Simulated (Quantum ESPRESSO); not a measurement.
# SiGe: equation of state with PBE

The system is SiGe.

```xyz
4
Lattice="3.9045 0.0000 0.0000 -1.9522 3.3814 0.0000 0.0000 0.0000 6.4508" Properties=species:S:1:pos:R:3 pbc="T T T"
Ge    0.0000    2.2542    0.0025
Ge    1.9522    1.1271    3.2279
Si    0.0000    2.2542    2.4165
Si    1.9522    1.1271    5.6419
```

The cell comes from a database or a generator and needn't be the stable form of this composition.

| Item | Value |
| --- | --- |
| Program | Quantum ESPRESSO 7.5 |
| Task | equation of state |
| Functional | PBE |
| Potentials or basis | SSSP 1.3 efficiency PBE |
| Cutoff | 748 eV |
| Density cutoff | 5987 eV |
| k mesh | 8 × 8 × 4 |
| Occupations | fermi-dirac, width 0.05 eV |
| Spin | no spin polarisation |

```json
{"Equilibrium volume": "21.90 Å³/atom", "Bulk modulus at fixed shape and positions": "74 GPa", "Pressure derivative of the bulk modulus": "4.5"}
```

Energy against volume, from the lowest point:
```
volume (Å³/atom)  energy (meV/atom)
          20.014              44.13
          20.440              25.31
          20.866              12.05
          21.291               3.79
          21.717               0.00
          22.143               0.23
          22.569               4.07
```

All runs of the series together: 8.4 min on 1 thread of Arm Neoverse V1, with other jobs on the host.

Caveat: the cell was scaled at fixed shape and fractional positions, which overstates the stiffness of a crystal with free parameters, most of all of layers and chains.
